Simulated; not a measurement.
# Zn2SeS: a closer look at a trial structure, part 3 of 3

This session takes a relaxed cell of Zn2SeS and sets out to see whether it has a gap, which orbitals make up the states near it and how charge is shared, tighten the relaxation, test it by its phonons and locate the band edges and the effective masses.

DFT PBE, scalar-relativistic, plane waves, PAW. Earlier steps stand in the parts before.

### Step 4. Changing settings: xc revpbe, ecutwfc left out

input.yaml reads:

```yaml
crystal:
  lattice:
    - [3.9990361613, -2.965e-07, 0.0]
    - [-1.9995178239, 3.4632670546, 0.0]
    - [0.0, 0.0, 30.40672]
  atoms:
    - { symbol: Zn, position: [0.3333333333, 0.6666666667, 0.3251409691] }
    - { symbol: Zn, position: [0.6666666667, 0.3333333333, 0.2604538424] }
    - { symbol: Se, position: [0.6666666667, 0.3333333333, 0.3500644162] }
    - { symbol: S, position: [0.3333333333, 0.6666666667, 0.2423698395] }
  periodic: [true, true, false]
kpoints:
  mp_grid: { grid: [12, 12, 1] }
hamiltonian:
  xc: revpbe
scf:
  occupations: { method: fixed }
output:
  forces: true
  eigenvalues: true
  stress: true
```

Started as:

```
$ dft run input.yaml --threads 1 --pin off --max-ram 2560MiB --backend cpu --events-out ev --progress --plain --runs-dir out
```

Output (excerpt; [...] marks lines left out):

```text
Warning: RAYON_NUM_THREADS=1 ignored (pool sized by the plan → 1); use --threads N
[...]
Pseudopotentials: kind: paw
Pseudopotential: Zn, paw, valence charge 12, recommended cutoff 420 eV (normal), Zn.paw
Pseudopotential: Se, paw, valence charge 16, recommended cutoff 420 eV (normal), Se.paw
Pseudopotential: S, paw, valence charge 6, recommended cutoff 420 eV (normal), S.paw
Functional definition: revPBE
[...]
Crystal: 4 atoms, lattice volume = 421.125 Å³
[...]
  atom   2  Zn     0.00000000     0.00000000    -0.02595963
  atom   3  Se    -0.00000000     0.00000000     0.14275465
  atom   4  S      0.00000000    -0.00000000    -0.13679736
[...]
--- 2D stress c σ (N/m, compression-positive) ---
        1.111442       0.000000       0.000000
       -0.000000       1.111442       0.000000
        0.000000       0.000000       0.000000
  P = ½ c Tr σ = 1.1114 N/m
--- Band table (eV; the first three rows and the last of 19) ---
[...]
  ° read free of the cell's end (the report's vacuum.weakly_bound_levels)
```

It took 26 s on 1 thread of Arm Neoverse V1, shared host; peak memory 0.57 GiB.

```csv
run,ending,energy change,gap (eV),force (eV/Å),cycles,time
step 3,converged,-,1.75,0.00,25,1.8 min
variant,converged,not comparable,1.85,0.14,7,26 s
```

Total energies don't compare across a change of functional; the gap on the mesh goes from 1.75 to 1.85 eV and the largest force goes from 0.00 to 0.14 eV/Å.

### Step 5. Linear response at Γ

input.yaml reads:

```yaml
crystal:
  lattice:
    - [3.9990361613, -2.965e-07, 0.0]
    - [-1.9995178239, 3.4632670546, 0.0]
    - [0.0, 0.0, 30.40672]
  atoms:
    - { symbol: Zn, position: [0.3333333333, 0.6666666667, 0.3251409691] }
    - { symbol: Zn, position: [0.6666666667, 0.3333333333, 0.2604538424] }
    - { symbol: Se, position: [0.6666666667, 0.3333333333, 0.3500644162] }
    - { symbol: S, position: [0.3333333333, 0.6666666667, 0.2423698395] }
  periodic: [true, true, false]
basis:
  ecutwfc: 420
kpoints:
  mp_grid: { grid: [12, 12, 1] }
hamiltonian:
  xc: pbe
scf:
  occupations: { method: fixed }
output:
  eigenvalues: true
phonons:
  method: dfpt
  eigenvectors: true
```

Started as:

```
$ dft run input.yaml --threads 1 --pin off --max-ram 2560MiB --backend cpu --events-out ev --progress --plain --runs-dir out
```

Output:

```text
Warning: RAYON_NUM_THREADS=1 ignored (pool sized by the plan → 1); use --threads N
[... 10 set-up lines as earlier in the session ...]
Crystal: 4 atoms, lattice volume = 421.125 Å³
Basis set: ecut = 420 eV, 8297 PW (Γ), exchange–correlation on 54×54×432 points (8 copies of the dense FFT grid, shifted against one another)
Bands: 28, of which v1, the nominal top of the filled ones, is band 23 counted from 1 (22 counted from 0)
[... 1 set-up line as earlier in the session ...]
k-points: 43 of 144 (irreducible under 2 space group operations, time reversal used)
[... 10 set-up lines as earlier in the session ...]
SCF iter   1: F=—  HF=-13011.726269 eV  |F-HF|=—  |Δ(HF+E_count)|=         —  Δρ=7.31e-4  dr2=4.95e-3  ethr=1.77e-3  ⟨swp⟩=6.7  Hψ=6714  notcnv=0  defer=123
preconditioner: auto → Resta (q_TF=auto, 1.886 Å⁻¹)  ε∞=2.0  [insulator: Δε(μ)=1.725 eV  Ē_g=10.624 eV  n_scr=48 (ndim 8)  ℏωp=10.9 eV  f_vac=0.773  ε∞_Penn≈2.0  vacuum switching on, ρ_ref=8.2e-3 e/Å³]
SCF iter   2: F=—  HF=-13011.728114 eV  |F-HF|=—  |Δ(HF+E_count)|=   1.85e-3  Δρ=4.02e-4  dr2=9.13e-4  ethr=1.08e-5  ⟨swp⟩=4.7  Hψ=3543  notcnv=0  defer=129
SCF iter   3: F=—  HF=-13011.728433 eV  |F-HF|=—  |Δ(HF+E_count)|=   3.18e-4  Δρ=1.75e-4  dr2=3.71e-4  ethr=1.98e-6  ⟨swp⟩=3.0  Hψ=2134  notcnv=0  defer=129
SCF iter   4: F=—  HF=-13011.728613 eV  |F-HF|=—  |Δ(HF+E_count)|=   1.81e-4  Δρ=8.31e-5  dr2=1.04e-4  ethr=8.06e-7  ⟨swp⟩=3.3  Hψ=2215  notcnv=0  defer=129
SCF iter   5: F=—  HF=-13011.728620 eV  |F-HF|=—  |Δ(HF+E_count)|=   6.54e-6  Δρ=3.69e-5  dr2=5.04e-6  ethr=2.27e-7  ⟨swp⟩=2.5  Hψ=1448  notcnv=0  defer=129
SCF iter   6: F=—  HF=-13011.728626 eV  |F-HF|=—  |Δ(HF+E_count)|=   5.72e-6  Δρ=1.63e-5  dr2=9.17e-7  ethr=1.10e-8  ⟨swp⟩=3.1  Hψ=2640  notcnv=0  defer=129
SCF iter   7: F=—  HF=-13011.728674 eV  |F-HF|=—  |Δ(HF+E_count)|=   4.81e-5  Δρ=7.55e-6  dr2=2.30e-7  ethr=1.99e-9  ⟨swp⟩=3.1  Hψ=2638  notcnv=0  defer=128
SCF iter   8: F=—  HF=-13011.728674 eV  |F-HF|=—  |Δ(HF+E_count)|=   3.94e-8  Δρ=2.17e-6  dr2=1.38e-8  ethr=5.00e-10  ⟨swp⟩=2.6  Hψ=2273  notcnv=0  defer=127
SCF iter   9: F=—  HF=-13011.728674 eV  |F-HF|=—  |Δ(HF+E_count)|=   3.58e-8  Δρ=9.49e-7  dr2=2.53e-9  ethr=3.01e-11  ⟨swp⟩=3.0  Hψ=2613  notcnv=0  defer=127
SCF iter  10: F=—  HF=-13011.728674 eV  |F-HF|=—  |Δ(HF+E_count)|=   9.46e-9  Δρ=3.98e-7  dr2=5.18e-10  ethr=5.49e-12  ⟨swp⟩=2.9  Hψ=2496  notcnv=0  defer=127
SCF iter  11: F=-13011.728674 eV  HF=-13011.728674 eV  |F-HF|=5.48e-10  |Δ(HF+E_count)|=  7.28e-12  Δρ=1.15e-7  dr2=4.42e-11  ethr=1.00e-12  ⟨swp⟩=29.1  Hψ=14549  notcnv=0
SCF 1 converged in 11 iterations: F = -13011.728674 eV  dr2 = 4.42e-11
DFPT response loops at Γ: preconditioner auto → none (the input reference at scf.mixing.eps_inf says where Resta's filter doesn't serve); β = 0.50; Broyden in place of MSR1
the run's response loops start from zero, take more passes and end by a threshold: the memory limit or budget leaves too little room for the subspace of the ground state's own states beside the solves, or none could be made (phonons.method)
```

Wall time 12 min (1 thread of Arm Neoverse V1, shared host).

The run hit its time limit, so its numbers aren't used.

### Step 6. Seeking the band edges over the whole zone

input.yaml reads:

```yaml
crystal:
  lattice:
    - [3.9992146511, -2.965e-07, 0.0]
    - [-1.9996070688, 3.4634216313, 0.0]
    - [0.0, 0.0, 30.40672]
  atoms:
    - { symbol: Zn, position: [0.3333333333, 0.6666666667, 0.3251403543] }
    - { symbol: Zn, position: [0.6666666667, 0.3333333333, 0.2604516639] }
    - { symbol: Se, position: [0.6666666667, 0.3333333333, 0.3500672223] }
    - { symbol: S, position: [0.3333333333, 0.6666666667, 0.2423698267] }
basis:
  ecutwfc: 420
kpoints:
  mp_grid: { grid: [12, 12, 1] }
  band_path: { path: [VBM, CBM], npoints: 2 }
hamiltonian:
  xc: pbe
scf:
  occupations: { method: gaussian, width: 0.02 }
output:
  forces: false
  stress: false
  eigenvalues: true
checkpoint:
  read: start.run
  write: ck
  compress: false
  write_wavefunctions: false
  write_every: 100000
```

Started as:

```
$ dft run input.yaml --threads 1 --pin off --max-ram 2560MiB --backend cpu --events-out ev --progress --plain --runs-dir out
```

Output:

```text
Error: checkpoint.read: <dir> was produced by a different calculation or on another build or machine — 1 mismatch(es) this run refuses; fix the input where a key sets what differs; a run that converges its own density can drop the seed; a resumed run is run again into a new directory:
  1. which lattice vectors repeat differs (saved: a slab whose third vector does not repeat, current: a crystal): the saved density was converged under other Coulomb terms
```

Wall time 0.15 s (1 thread of Arm Neoverse V1, shared host); peak memory 0.11 GiB.

start.run is the saved state of the run that this one goes on from.

The program refused the input.

### Step 7. Summary of results

What follows sums up all 3 parts.

```
     quantity                                   value
          gap             1.75 eV, direct on the path
Bader charges  Zn +0.74 to +0.87, Se -0.73, S -0.88 e
```

**Reading.** It has a gap of 1.75 eV, with the valence top at Γ and the conduction bottom at Γ on the path. Of the projected weight, the top eV of the valence band is Se 4p (62 %) and S 3p (32 %), and the lowest eV of the conduction band Zn 4s (67 %) and S 3s (12 %). By Bader's charges (0.9 e at most) the bonding is polar.
